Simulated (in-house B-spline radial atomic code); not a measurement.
**Lr³¹⁺: ionisation energy by several methods**

Aim: the ionisation energy of Lr³¹⁺ by several methods, each as the difference of two self-consistent energies (Lr³¹⁺ and the next ion, [Xe] 4f14 5d3).

Method: Dirac-Coulomb, several functionals; spherical all-electron atom at the radial basis limit. Code: in-house B-spline radial atomic code version 1.

### 1 Starting point

- element: lawrencium (Z = 103)
- charge: +31
- electrons: 72
- configuration: [Xe] 4f14 5d4
- nucleus: Fermi, rms radius 5.947 fm

The outer shells:

[Xe] 4f14 5d4
```
[Xe] core
4f [↑↓][↑↓][↑↓][↑↓][↑↓][↑↓][↑↓]
5d [↑ ][↑ ][↑ ][↑ ][  ]
```

The boxes only draw the filling; these runs are spin-restricted and spherical.

### 2 LDA (PW92)

The run's settings:

```ini
Z = 103
electrons = 72.0
configuration = [Xe] 4f14 5d4
hamiltonian = dirac
method = lda,pw
spin_polarised = False
nucleus = fermi
rms_radius = 5.946506266393366
mass_number = 266
atomic_mass = 266.119874
speed_of_light = 137.035999084
```

The program writes no log. Results of the run, from its result record (rounded, main fields):

```text
{
  "status": "converged",
  "scf [iteration, energy, orbital gradient]": [
    [1, -37085.5499284, 6.46],
    [2, -37251.7952518, 3.04],
    [3, -37292.2018283, 0.924],
    [4, -37295.7035662, 0.261],
    [5, -37295.9180808, 0.112],
    [6, -37295.9830108, 0.00597],
    [7, -37295.9830648, 3.13e-05],
    [8, -37295.9830648, 2.56e-06],
    [9, -37295.9830648, 5.29e-08]
  ],
  "energy [hartree]": {"total": -37295.9830648, "kinetic": 49190.7938141, "nuclear": -97054.9953238, "coulomb": 11105.1329398, "xc": -536.91449496},
  "breit [hartree]": {"gaunt": 63.81407, "retardation": -6.604473, "frequency_dependence": -1.720272},
  "qed [hartree]": {"self_energy": 56.57478, "uehling": -17.09322, "wichmann_kroll": 1.019086},
  "recoil [hartree]": 0.04090269,
  "total_with_corrections [hartree]": -37199.9521947,
  "orbitals [hartree, bohr; first row names the columns]": [
    ["name", "occ", "eps", "<r>", "<r^2>", "<1/r>", "r_max", "density_at_nucleus", "small_component", "breit_shift", "self_energy", "hyperfine_A/g_I (MHz)"],
    ["1s1/2", 2.0, -5661.9936, 0.011442, 0.00018734, 152.41, 0.0065029, 5159600.0, 0.16649, 28.149, 20.749, 819580000.0],
    ["2s1/2", 2.0, -1133.6157, 0.047069, 0.0027024, 39.686, 0.040481, 993470.0, 0.040239, 4.066, 3.7559, 144580000.0],
    ["2p1/2", 2.0, -1100.966, 0.03734, 0.0018009, 39.852, 0.02772, 156990.0, 0.04061, 6.4892, 0.77597, 52126000.0],
    ["2p3/2", 4.0, -850.21751, 0.049184, 0.0029528, 26.008, 0.038209, "-", 0.032477, 3.7346, 0.48538, 2353200.0],
    ["3s1/2", 2.0, -320.88278, 0.12334, 0.017589, 14.215, 0.11516, 242800.0, 0.014049, 1.0064, 0.89583, 34843000.0],
    ["3p1/2", 2.0, -305.42824, 0.11486, 0.015551, 14.17, 0.1056, 43313.0, 0.014069, 1.5043, 0.22151, 13095000.0],
    ["3p3/2", 4.0, -245.86023, 0.13594, 0.021521, 10.484, 0.12612, "-", 0.011658, 0.89099, 0.14306, 591280.0],
    ["3d3/2", 4.0, -221.52293, 0.11637, 0.015899, 10.389, 0.095979, "-", 0.01156, 0.80312, 0.0028417, 315300.0],
    ["3d5/2", 6.0, -210.33854, 0.12236, 0.017448, 9.7456, 0.10122, "-", 0.011008, 0.62291, 0.025377, 113680.0],
    ["4s1/2", 2.0, -110.49062, 0.26439, 0.07911, 6.1308, 0.25438, 69928.0, 0.0053854, 0.3005, 0.25611, 9999000.0],
    ["4p1/2", 2.0, -103.18523, 0.26052, 0.077465, 6.0372, 0.24898, 12553.0, 0.0053006, 0.42772, 0.061751, 3715800.0],
    ["4p3/2", 4.0, -86.554098, 0.2995, 0.10187, 4.7734, 0.28704, "-", 0.0043755, 0.2448, 0.039798, 167040.0],
    ["4d3/2", 4.0, -75.038224, 0.29148, 0.097772, 4.6123, 0.2729, "-", 0.0041667, 0.20402, 0.0016932, 83913.0],
    ["4d5/2", 6.0, -72.110737, 0.30226, 0.10489, 4.385, 0.28317, "-", 0.0039616, 0.15607, 0.0073519, 30108.0],
    ["5s1/2", 2.0, -48.934149, 0.51218, 0.29278, 2.9456, 0.5039, 21917.0, 0.002124, 0.096111, 0.080103, 3130700.0],
    ["5p1/2", 2.0, -45.710455, 0.52021, 0.30314, 2.8593, 0.50982, 3857.8, 0.0020428, 0.13, 0.018787, 1135200.0],
    ["5p3/2", 4.0, -40.545772, 0.5819, 0.37852, 2.4072, 0.57465, "-", 0.0017507, 0.075961, 0.012661, 53345.0],
    ["4f5/2", 6.0, -57.000602, 0.28157, 0.09152, 4.1697, 0.23342, "-", 0.0036325, 0.11238, -0.0014505, 16212.0],
    ["4f7/2", 8.0, -56.1576, 0.28656, 0.094623, 4.0851, 0.23775, "-", 0.0035484, 0.089633, 0.0012108, 8513.5],
    ["5d3/2", 1.6, -35.593177, 0.60214, 0.40798, 2.267, 0.59026, "-", 0.0015991, 0.05875, 0.00058938, 25430.0],
    ["5d5/2", 2.4, -34.701983, 0.61821, 0.42974, 2.188, 0.60748, "-", 0.0015417, 0.044932, 0.002316, 9264.9]
  ],
  "sum_r [bohr^k]": {"-1": 942.6705, "1": 18.65694, "2": 7.77905},
  "density_at_nucleus [bohr^-3]": 13408880.0,
  "radius_at_0.001 [bohr]": 1.415,
  "radius_enclosing [bohr]": {"0.5": 0.2156, "0.9": 0.5528, "0.99": 0.867},
  "slater [hartree]": {
    "F0(5p1/2,5p1/2)": 1.7219,
    "F0(5p1/2,5p3/2)": 1.6185,
    "G2(5p1/2,5p3/2)": 0.78568,
    "F0(5p1/2,5d3/2)": 1.5867,
    "G1(5p1/2,5d3/2)": 0.97593,
    "F0(5p1/2,5d5/2)": 1.5604,
    "G3(5p1/2,5d5/2)": 0.58352,
    "F0(5p3/2,5p3/2)": 1.5387,
    "F2(5p3/2,5p3/2)": 0.82492,
    "F0(5p3/2,5d3/2)": 1.5118,
    "F2(5p3/2,5d3/2)": 0.80202,
    "G1(5p3/2,5d3/2)": 1.0172,
    "G3(5p3/2,5d3/2)": 0.65174,
    "F0(5p3/2,5d5/2)": 1.4906,
    "F2(5p3/2,5d5/2)": 0.7887,
    "G1(5p3/2,5d5/2)": 0.99962,
    "G3(5p3/2,5d5/2)": 0.63894,
    "F0(5d3/2,5d3/2)": 1.4873,
    "F2(5d3/2,5d3/2)": 0.78478,
    "F0(5d3/2,5d5/2)": 1.4673,
    "F2(5d3/2,5d5/2)": 0.77378,
    "G2(5d3/2,5d5/2)": 0.76956,
    "G4(5d3/2,5d5/2)": 0.53373,
    "F0(5d5/2,5d5/2)": 1.4484,
    "F2(5d5/2,5d5/2)": 0.76528,
    "F4(5d5/2,5d5/2)": 0.53056
  },
  "ionisation_energy [hartree]": 35.7439306,
  "ionisation_energy_with_corrections [hartree]": 35.7235612
}
```

Run time: 1.7 s. Hardware: 1 thread, shared host.

The run also solves the next ion with the same method; the record keeps the difference, ionisation_energy. radius_at_0.001 is where the density falls to 0.001 electrons per bohr³.

Radial density 4πr²n(r) and radial functions P(r) = rR(r):

| r (bohr) | 4πr²n | 5p3/2 | 5d5/2 |
| --- | --- | --- | --- |
| 0.00116 | 51.35 | 0.0071 | 0.0000 |
| 0.00172 | 77.48 | 0.0144 | 0.0002 |
| 0.00256 | 110.6 | 0.0287 | 0.0005 |
| 0.00380 | 144.8 | 0.0558 | 0.0014 |
| 0.00565 | 168.7 | 0.1053 | 0.0042 |
| 0.00840 | 169.7 | 0.1887 | 0.0122 |
| 0.0125 | 152.7 | 0.3124 | 0.0337 |
| 0.0186 | 153.6 | 0.4535 | 0.0871 |
| 0.0276 | 190.9 | 0.5202 | 0.2026 |
| 0.0410 | 199.3 | 0.3417 | 0.4054 |
| 0.0610 | 167.0 | -0.1850 | 0.6352 |
| 0.0907 | 198.6 | -0.6891 | 0.6195 |
| 0.135 | 165.3 | -0.3170 | 0.0109 |
| 0.200 | 137.9 | 0.7868 | -0.8325 |
| 0.298 | 129.2 | 0.6315 | -0.5971 |
| 0.443 | 53.25 | -1.0938 | 0.9044 |
| 0.659 | 25.98 | -1.4869 | 1.4970 |
| 0.979 | 2.516 | -0.4602 | 0.6067 |
| 1.46 | 0.01479 | -0.0286 | 0.0560 |
| 2.16 | 2.172e-06 | -0.0002 | 0.0008 |

Clear maxima of the radial density (full grid of the record): 0.0069, 0.034, 0.091, 0.24 bohr.

### 3 relativistic LDA

Changes to the settings of step 2:

```diff
@@ -4,3 +4,3 @@
 hamiltonian = dirac
-method = lda,pw
+method = lda_x_rel,vwn
 spin_polarised = False
```

Main fields:

```text
{
  "status": "converged",
  "scf [iteration, energy, orbital gradient]": [
    [1, -36981.7131253, 6.45],
    [2, -37148.1725206, 3.03],
    [3, -37187.8681209, 0.921],
    [4, -37191.2986276, 0.26],
    [5, -37191.5104283, 0.111],
    [6, -37191.5737352, 0.00698],
    [7, -37191.5738279, 3.87e-05],
    [8, -37191.5738279, 2.82e-06],
    [9, -37191.5738279, 4.6e-08]
  ],
  "energy [hartree]": {"total": -37191.5738279, "kinetic": 48788.5621675, "nuclear": -96629.9154704, "coulomb": 11081.2073876, "xc": -431.427912657},
  "qed [hartree]": {"self_energy": 55.9729, "uehling": -16.86965, "wichmann_kroll": 1.007383},
  "recoil [hartree]": 0.04096721,
  "orbitals [hartree, bohr; first row names the columns]": [
    ["name", "occ", "eps", "<r>"],
    ["1s1/2", 2.0, -5618.1798, 0.011501],
    ["2s1/2", 2.0, -1125.6853, 0.047305],
    ["2p1/2", 2.0, -1092.9018, 0.037571],
    ["2p3/2", 4.0, -846.39609, 0.049342],
    ["3s1/2", 2.0, -319.0676, 0.12383],
    ["3p1/2", 2.0, -303.68033, 0.11534],
    ["3p3/2", 4.0, -245.01661, 0.13628],
    ["3d3/2", 4.0, -221.0253, 0.1166],
    ["3d5/2", 6.0, -209.93402, 0.12256],
    ["4s1/2", 2.0, -110.0077, 0.26528],
    ["4p1/2", 2.0, -102.74143, 0.26142],
    ["4p3/2", 4.0, -86.345072, 0.30012],
    ["4d3/2", 4.0, -74.940154, 0.29188],
    ["4d5/2", 6.0, -72.03456, 0.30261],
    ["5s1/2", 2.0, -48.792239, 0.51355],
    ["5p1/2", 2.0, -45.58468, 0.52158],
    ["5p3/2", 4.0, -40.484473, 0.58277],
    ["4f5/2", 6.0, -57.000681, 0.2817],
    ["4f7/2", 8.0, -56.160232, 0.28668],
    ["5d3/2", 1.6, -35.568358, 0.60263],
    ["5d5/2", 2.4, -34.682732, 0.61861]
  ],
  "sum_r [bohr^k]": {"-1": 938.5374, "1": 18.6863, "2": 7.80143},
  "ionisation_energy [hartree]": 35.7220332
}
```

It took 1.4 s on 1 thread, shared host.

### 4 AM05

Changes to the settings of step 3:

```diff
@@ -4,3 +4,3 @@
 hamiltonian = dirac
-method = lda_x_rel,vwn
+method = am05
 spin_polarised = False
```

Main fields:

```text
{
  "status": "converged",
  "scf [iteration, energy, orbital gradient]": [
    [1, -37086.8979611, 6.46],
    [2, -37253.3094155, 3.03],
    [3, -37293.5464495, 0.924],
    [4, -37297.0452247, 0.263],
    [5, -37297.2610922, 0.111],
    [6, -37297.3259232, 0.00592],
    [7, -37297.3259765, 3.23e-05],
    [8, -37297.3259765, 2.92e-06],
    [9, -37297.3259765, 5.83e-08]
  ],
  "energy [hartree]": {"total": -37297.3259765, "kinetic": 49196.279638, "nuclear": -97060.7004607, "coulomb": 11105.3677417, "xc": -538.272895419},
  "breit [hartree]": {"gaunt": 63.81517, "retardation": -6.603766, "frequency_dependence": -1.720152},
  "qed [hartree]": {"self_energy": 56.59662, "uehling": -17.10206, "wichmann_kroll": 1.019418},
  "recoil [hartree]": 0.04090844,
  "total_with_corrections [hartree]": -37201.2798372,
  "orbitals [hartree, bohr; first row names the columns]": [
    ["name", "occ", "eps", "<r>"],
    ["1s1/2", 2.0, -5662.2426, 0.011441],
    ["2s1/2", 2.0, -1133.6718, 0.047066],
    ["2p1/2", 2.0, -1100.8819, 0.037342],
    ["2p3/2", 4.0, -850.16447, 0.049186],
    ["3s1/2", 2.0, -320.89529, 0.12333],
    ["3p1/2", 2.0, -305.4046, 0.11486],
    ["3p3/2", 4.0, -245.84212, 0.13594],
    ["3d3/2", 4.0, -221.50681, 0.11638],
    ["3d5/2", 6.0, -210.32345, 0.12236],
    ["4s1/2", 2.0, -110.4952, 0.26437],
    ["4p1/2", 2.0, -103.17732, 0.26053],
    ["4p3/2", 4.0, -86.549656, 0.29947],
    ["4d3/2", 4.0, -75.031658, 0.29147],
    ["4d5/2", 6.0, -72.10452, 0.30225],
    ["5s1/2", 2.0, -48.929734, 0.51223],
    ["5p1/2", 2.0, -45.702387, 0.52027],
    ["5p3/2", 4.0, -40.542911, 0.58172],
    ["4f5/2", 6.0, -56.992377, 0.28157],
    ["4f7/2", 8.0, -56.149479, 0.28656],
    ["5d3/2", 1.6, -35.586961, 0.60185],
    ["5d5/2", 2.4, -34.695587, 0.61783]
  ],
  "sum_r [bohr^k]": {"-1": 942.7265, "1": 18.65489, "2": 7.775858},
  "ionisation_energy [hartree]": 35.7367444,
  "ionisation_energy_with_corrections [hartree]": 35.7164334
}
```

It took 1.6 s on 1 thread, shared host.

### 5 All methods side by side

| method | rung | total energy (hartree) | ΔSCF (eV) | −ε highest (eV) | ΔSCF less tabulated (eV) |
| --- | --- | --- | --- | --- | --- |
| LDA (PW92) | LDA | -37295.9831 | 972.64 | 944.29 (5d5/2) | -12.36 |
| relativistic LDA | LDA | -37191.5738 | 972.05 | 943.77 (5d5/2) | -12.95 |
| AM05 | GGA | -37297.3260 | 972.45 | 944.12 (5d5/2) | -12.55 |

What this shows: The tabulated ionisation energy is 985 ± 4 eV (tabulated theoretical; NIST Atomic Spectra Database). LDA (PW92) comes nearest (-12.36 eV) and relativistic LDA is farthest (-12.95 eV, 1.3 %). All methods miss on the same side by much the same amount, which points to something that they share. Open shells are averaged (over orientations, and over spins where the run is restricted), while tables refer to the lowest levels.

Members of this set that are not shown: 1 used exact exchange with fractional occupations of an open shell, which is unsound here.

Cost against accuracy (CPU time on one thread of a shared host; * marks runs that also wrote radial tables):

| method | CPU time | miss (eV) |
| --- | --- | --- |
| relativistic LDA | 1.4 s | -12.95 |
| AM05 | 1.6 s | -12.55 |
| LDA (PW92)* | 1.7 s | -12.36 |
